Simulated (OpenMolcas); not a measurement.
# Gd²⁺ among point charges: CASSCF levels and susceptibility

Aim: the splitting of the states of Gd²⁺ in the field of 6 point charges, its lowest levels with spin-orbit coupling and its magnetic susceptibility.

Method: state-averaged CASSCF, spin-orbit coupling by RASSI with atomic mean-field integrals. Code: OpenMolcas 26.06.

**1. Starting point**

- Species: Gd²⁺ (gadolinium, Z = 64, 62 electrons)
- Basis: ANO-RCC-VTZP [8s7p5d3f2g1h], 104 functions
- Scalar Hamiltonian: DKH2, point nucleus
- Inactive shells: 1s 2s 2p 3s 3p 3d 4s 4p 4d 5s 5p
- Active space: 8 electrons in 7 orbitals (4f)
- Some configurations of this space: 4f⁸
- Orbitals: optimised for the highest spin of each parity, averaged over all roots

Outer shells as boxes (Hund's rule):

4f8
```
4f [↑↓][↑ ][↑ ][↑ ][↑ ][↑ ][↑ ]
```

The ion sits among 6 point charges of -0.25 e arranged as a trigonal antiprism (D3d), 2.69 Å from the ion, with a polar angle of 56.4° against the regular 54.74°.

Each step is its own input file, run in one work folder so that later steps find the files of earlier ones. Labels, J, g values, rates, χT and fits are worked out afterwards by a script from the matrices that RASSI stores. The input lists half of the charges; inversion (Group=XYZ) makes the rest.

**2. One- and two-electron integrals**

File a.inp:

```
&GATEWAY
Coord
1

Gd 0.0 0.0 0.0
Basis=ANO-RCC-VTZP
Group=XYZ
NoMove
AngMom=0.0 0.0 0.0
AMFI
XField
3 Angstrom 0
0.000000 2.239978 1.489496 -0.250000
1.939878 -1.119989 1.489496 -0.250000
1.939878 1.119989 -1.489496 -0.250000
&SEWARD
```

Launch:

```sh
$ OMP_NUM_THREADS=1 MOLCAS_MEM=2252 MOLCAS_PROJECT=a pymolcas a.inp > a.log
```

The program printed:

```text
Basis set label: GD.ANO-RCC...8S7P5D3F2G1H.

      Electronic valence basis set:
      ------------------
      Associated Effective Charge  64.000000 au
      Associated Actual Charge     64.000000 au
      Nuclear Model: Point charge

      Shell  nPrim  nBasis  Cartesian Spherical Contaminant
         s      25       8        X
         p      22       7        X
         d      15       5                 X
         f      11       3                 X
         g       4       2                 X
         h       2       1                 X
                  Relativistic Douglas-Kroll-Hess integrals:
                    - DKH order of Hamiltonian: 2
                    - DKH order of Properties : 0
                  Atomic mean-field integrals
```

**3. Reference wave functions, septets of even parity, 7 roots**

File a.inp:

```
&RASSCF
FileOrb=start.orb
Symmetry=1
Spin=7
nActEl=8 0 0
Inactive=15 12
Ras2=0 7
CIRoot=7 7 1
SDav=7
CIMx=300
Iter=120 100
PrWF=0.3
OrbListing=Nothing
MaxOrb=0
>>> COPY $Project.JobIph JOB001
```

start.orb holds the contracted functions of the basis, ordered by shell, or the orbitals of the step before.

The program printed (excerpt; [...] marks lines left out):

```text
[...]
      Number of active orbitals                  7
[...]
      Spin quantum number                      3.0
[...]
      Active orbitals                            0   7
[...]
      Number of CSFs                             7
      Number of root(s) required                 7
[...]
      Convergence after 37 iterations
[...]
      Natural orbitals and occupation numbers for root  1
      sym 2:   1.000000   1.000000   1.000000   2.000000   1.000000   1.000000   1.000000
      Natural orbitals and occupation numbers for root  2
      sym 2:   1.000000   1.000000   2.000000   1.000000   1.000000   1.000000   1.000000
      Natural orbitals and occupation numbers for root  3
      sym 2:   1.000000   1.000000   2.000000   1.000000   1.000000   1.000000   1.000000
::    RASSCF root number  1 Total energy: -11261.53480366
::    RASSCF root number  2 Total energy: -11261.53458874
::    RASSCF root number  3 Total energy: -11261.53458874
::    RASSCF root number  4 Total energy: -11261.53435959
::    RASSCF root number  5 Total energy: -11261.53422812
::    RASSCF root number  6 Total energy: -11261.53422812
::    RASSCF root number  7 Total energy: -11261.53412993
```

**4. Reference wave functions, quintets of even parity, 140 roots**

File a.inp:

```
&RASSCF
FileOrb=start.orb
Symmetry=1
Spin=5
nActEl=8 0 0
Inactive=15 12
Ras2=0 7
CIRoot=140 140 1
SDav=140
CIMx=300
Iter=120 100
PrWF=0.3
OrbListing=Nothing
MaxOrb=0
CIOnly
>>> COPY $Project.JobIph JOB002
```

The program printed (excerpt; [...] marks lines left out):

```text
[...]
      Number of active orbitals                  7
[...]
      Spin quantum number                      2.0
[...]
      Active orbitals                            0   7
[...]
      Number of CSFs                           140
      Number of root(s) required               140
[...]
      Natural orbitals and occupation numbers for root  1
      sym 2:   1.048779   1.184424   1.184424   1.176177   1.178499   1.178499   1.049198
      Natural orbitals and occupation numbers for root  2
      sym 2:   1.085916   1.118392   1.224691   1.220608   1.180341   1.095845   1.074208
      Natural orbitals and occupation numbers for root  3
      sym 2:   1.075082   1.180152   1.225009   1.220952   1.117196   1.090152   1.091457
::    RASSCF root number  1 Total energy: -11261.42938677
::    RASSCF root number  2 Total energy: -11261.42936720
::    RASSCF root number  3 Total energy: -11261.42936720
[...]
::    RASSCF root number 27 Total energy: -11261.40847405
::    RASSCF root number 28 Total energy: -11261.40842747
::    RASSCF root number 29 Total energy: -11261.40841639
::    RASSCF root number 30 Total energy: -11261.40841639
```

CIOnly: the orbitals of an earlier block are kept, and only the CI is solved.

**5. CASSCF: triplets of even parity, 162 roots**

File a.inp:

```
&RASSCF
FileOrb=start.orb
Symmetry=1
Spin=3
nActEl=8 0 0
Inactive=15 12
Ras2=0 7
CIRoot=162 162 1
SDav=588
CIMx=300
Iter=120 100
PrWF=0.3
OrbListing=Nothing
MaxOrb=0
CIOnly
>>> COPY $Project.JobIph JOB003
```

Launch:

```sh
$ OMP_NUM_THREADS=1 MOLCAS_MEM=2252 MOLCAS_PROJECT=a pymolcas a.inp > a.log
```

The program printed (excerpt; [...] marks lines left out):

```text
[...]
      Number of active orbitals                  7
[...]
      Spin quantum number                      1.0
[...]
      Active orbitals                            0   7
[...]
      Number of CSFs                           588
      Number of root(s) required               162
[...]
      Natural orbitals and occupation numbers for root  1
      sym 2:   1.133945   1.149351   1.149351   1.148165   1.140686   1.140686   1.137818
      Natural orbitals and occupation numbers for root  2
      sym 2:   1.142008   1.147609   1.138277   1.135550   1.145956   1.140803   1.149797
      Natural orbitals and occupation numbers for root  3
      sym 2:   1.145905   1.138152   1.146954   1.135543   1.140726   1.142560   1.150159
::    RASSCF root number  1 Total energy: -11261.34047573
::    RASSCF root number  2 Total energy: -11261.34046569
::    RASSCF root number  3 Total energy: -11261.34046569
[...]
::    RASSCF root number 27 Total energy: -11261.33089818
::    RASSCF root number 28 Total energy: -11261.33089809
::    RASSCF root number 29 Total energy: -11261.33089809
::    RASSCF root number 30 Total energy: -11261.33089740
```

CIOnly: the orbitals of an earlier block are kept, and only the CI is solved.

**6. CASSCF: singlets of even parity, 162 roots**

File a.inp:

```
&RASSCF
FileOrb=start.orb
Symmetry=1
Spin=1
nActEl=8 0 0
Inactive=15 12
Ras2=0 7
CIRoot=162 162 1
SDav=490
CIMx=300
Iter=120 100
PrWF=0.3
OrbListing=Nothing
MaxOrb=0
CIOnly
>>> COPY $Project.JobIph JOB004
```

Launch:

```sh
$ OMP_NUM_THREADS=1 MOLCAS_MEM=2252 MOLCAS_PROJECT=a pymolcas a.inp > a.log
```

The program printed (excerpt; [...] marks lines left out):

```text
[...]
      Number of active orbitals                  7
[...]
      Spin quantum number                      0.0
[...]
      Active orbitals                            0   7
[...]
      Number of CSFs                           490
      Number of root(s) required               162
[...]
      Natural orbitals and occupation numbers for root  1
      sym 2:   1.139402   1.145548   1.145548   1.143316   1.140607   1.140607   1.144972
      Natural orbitals and occupation numbers for root  2
      sym 2:   1.006134   1.117106   1.117106   1.941242   0.911109   0.911109   0.996195
      Natural orbitals and occupation numbers for root  3
      sym 2:   1.006227   1.116850   1.116850   1.941769   0.911190   0.911190   0.995923
::    RASSCF root number  1 Total energy: -11261.30028995
::    RASSCF root number  2 Total energy: -11261.29609962
::    RASSCF root number  3 Total energy: -11261.29609960
[...]
::    RASSCF root number 27 Total energy: -11261.29033680
::    RASSCF root number 28 Total energy: -11261.29033615
::    RASSCF root number 29 Total energy: -11261.29033603
::    RASSCF root number 30 Total energy: -11261.29033603
```

CIOnly: the orbitals of an earlier block are kept, and only the CI is solved.

**7. RASSI: spin-orbit coupling between the states**

File a.inp:

```
&RASSI
NrOfJobIphs=3 7 77 45
1 2 3 4 5 6 7
1 2 3 4 5 6 7 8 9 10 11 12 13 14 15 16 17 18 19 20 21 22 23 24 25 26 27
28 29 30 31 32 33 34 35 36 37 38 39 40 41 42 43 44 45 46 47 48 49 50 51
52 53 54 55 56 57 58 59 60 61 62 63 64 65 66 67 68 69 70 71 72 73 74 75
76 77
1 2 3 4 5 6 7 8 9 10 11 12 13 14 15 16 17 18 19 20 21 22 23 24 25 26 27
28 29 30 31 32 33 34 35 36 37 38 39 40 41 42 43 44 45
IphNames
JOB001
JOB002
JOB003
EJob
SpinOrbit
DIPRint=1.0
SOCoupling=1000.0
Subsets=2
Property=9
'ANGMOM' 1 'ANGMOM' 2 'ANGMOM' 3 'MLTPL  1' 1 'MLTPL  1' 2 'MLTPL  1' 3
'AMFI' 1 'AMFI' 2 'AMFI' 3
SOProperty=3
'ANGMOM' 1 'ANGMOM' 2 'ANGMOM' 3
```

Launch:

```sh
$ OMP_NUM_THREADS=1 MOLCAS_MEM=2252 MOLCAS_PROJECT=a pymolcas a.inp > a.log
```

The program printed (excerpt; [...] marks lines left out):

```text
SPIN-FREE ENERGIES:
  (Shifted by EMIN (a.u.) =     -11261.5348036575)
 SF State       Relative EMIN(au)   Rel lowest level(eV)    D:o, cm**(-1)      L_eff
     1             0.0000000000        0.0000000000              0.0000         3.0
     2             0.0002149134        0.0058480905             47.1680         3.0
     3             0.0002149134        0.0058480905             47.1680         3.0
     4             0.0004440645        0.0120836098             97.4609         3.0
     5             0.0005755377        0.0156611774            126.3159         3.0
     6             0.0005755377        0.0156611774            126.3159         3.0
     7             0.0006737252        0.0183329968            147.8656         3.0
     8             0.1054168862        2.8685396065          23136.3322         2.0
     9             0.1054364602        2.8690722424          23140.6282         2.0
    10             0.1054364602        2.8690722424          23140.6282         2.0
[...]
Eigenvalues of complex Hamiltonian:
   -----------------------------------
  (Shifted by EMIN (a.u.) =     -11261.5348036575)
 SO State       Relative EMIN(au)   Rel lowest level(eV)    D:o, cm**(-1)     J-value
     1            -0.0132411175        0.0000000000              0.0000         5.8
     2            -0.0132192717        0.0005944530              4.7946         5.8
     3            -0.0132192718        0.0005944515              4.7946         5.8
     4            -0.0131598909        0.0022102890             17.8272         5.5
     5            -0.0131598908        0.0022102903             17.8272         5.5
     6            -0.0130942549        0.0039963340             32.2326         4.8
     7            -0.0130572325        0.0050037664             40.3581         4.7
     8            -0.0129529060        0.0078426333             63.2551         4.8
     9            -0.0129529060        0.0078426340             63.2551         4.8
    10            -0.0129362887        0.0082948138             66.9022         2.9
    11            -0.0129291875        0.0084880484             68.4607         3.3
[...]
```

These steps took 2.3 min in all on 1 thread, shared host.

States without spin-orbit coupling:

```csv
state,degeneracy,E (cm-1),free-ion L (%)
7A2,1,0,F (100)
7E,2,47,F (100)
7A1,1,97,F (100)
7E,2,126,F (100)
7A2,1,148,F (100)
5A1,1,23136,D (100)
5E,2,23141,D (100)
5E,2,23158,D (100)
5A1,1,26484,L (100)
5E,2,26488,L (100)
5A2,1,26489,L (100)
5E,2,26490,L (100)
5A1,1,26529,L (100)
5E,2,26531,L (100)
5E,2,26551,L (100)
5A2,1,26552,L (100)
5E,2,26565,L (100)
5A1,1,26568,L (100)
5E,2,26572,L (100)
5A1,1,27700,G (100)
5E,2,27706,G (100)
5E,2,27726,G (100)
5A2,1,27736,G (100)
5E,2,27739,G (100)
```

With spin-orbit coupling:

```tsv
E (cm-1)	Degeneracy	Label	2S+1	J	abs mJ (%)	g
0.0	1	A1	7	6.00	0 (80)	
4.8	2	E	7	6.00	1 (80)	0.00 0.00 2.91
17.8	2	E	7	6.00	2 (78)	0.00 0.00 6.00
32.2	1	A2	7	6.00	3 (80)	
40.4	1	A1	7	6.00	3 (54)	
63.3	2	E	7	6.00	4 (88)	0.00 0.00 10.86
66.9	1	A2	7	6.00	6 (79)	
68.5	1	A1	7	6.00	6 (71)	
74.3	2	E	7	6.00	5 (87)	0.00 0.00 13.75
1627	1	A2	7	5.00	3 (57)	
1630	2	E	7	5.00	1 (46)	0.00 0.00 5.93
1644	2	E	7	5.00	2 (79)	0.00 0.00 5.08
1646	1	A1	7	5.00	3 (100)	
1662	3		7	5.00	1 (34)	
1682	2	E	7	5.00	5 (89)	0.00 0.00 13.99
2765	1	A1	7	4.00	3 (70)	
2774	2	E	7	4.00	2 (45)	0.00 0.00 0.44
2776	1	A2	7	4.00	3 (100)	
2782	2	E	7	4.00	2 (53)	0.00 0.00 0.52
2818	1	A1	7	4.00	0 (70)	
2819	2	E	7	4.00	4 (58)	0.00 0.00 7.92
3674	1	A2	7	3.00	3 (76)	
3676	2	E	7	3.00	2 (92)	0.00 0.00 5.34
3681	1	A1	7	3.00	3 (100)
```

The table of states holds 24 of 75 computed; the rest, higher up, is left out. Principal g values are given for doublets only; a zero marks a field direction without first-order Zeeman splitting.

Powder χT (cm³ K/mol): 6.03 at 2 K, 9.17 at 5 K, 10.40 at 10 K, 11.12 at 20 K, 11.61 at 50 K, 11.74 at 100 K, 11.77 at 150 K, 11.79 at 200 K, 11.80 at 250 K, 11.81 at 300 K.

Orbitals of the lowest block (energies include the constant potential of the surroundings):

```
shell     space  energy (hartree)  mean occupation  ⟨r²⟩ (bohr²)
   1s  inactive        -1853.2332            2.000      0.000621
   2s  inactive         -310.4797            2.000        0.0102
   2p  inactive         -276.7152            6.000       0.00822
   3s  inactive          -70.5927            2.000        0.0677
   3p  inactive          -59.8483            6.000        0.0679
   3d  inactive          -45.3600           10.000        0.0573
   4s  inactive          -14.9859            2.000         0.347
   4p  inactive          -11.3415            6.000         0.391
   4d  inactive           -6.1237           10.000         0.478
   4f      RAS2                              8.000         0.996
   5s  inactive           -2.2602            2.000          2.15
   5p  inactive           -1.3014            6.000          2.94
```

**8. Outcome**

```
                                            quantity                            value
                                              method                           CASSCF
                              spin-free ground state  7A2, 1-fold in its orbital part
first state of the same spin within the active space                  7E at 47.2 cm⁻¹
                                        lowest level                        1-fold A1
                                          next level                         4.8 cm⁻¹
                                         χT at 300 K                  11.81 cm³ K/mol
                           effective moment at 300 K                          9.72 μB
```

The spin-free ground state (7A2) comes to 100 % from free-ion F terms and keeps the highest spin of the shell. The quintets, triplets, singlets rest on orbitals optimised for another spin in at least one step, which raises them against the optimised states. Not all states of the active space went into the spin-orbit step. The free ion's ground configuration, as NIST lists it, lies outside this active space, so the lowest level here need not be the ground level. High states of lower spin are left out of the spin-orbit mixing, and CASSCF puts spin-flip levels too high. This is an electrostatic model: the charges have no orbitals.
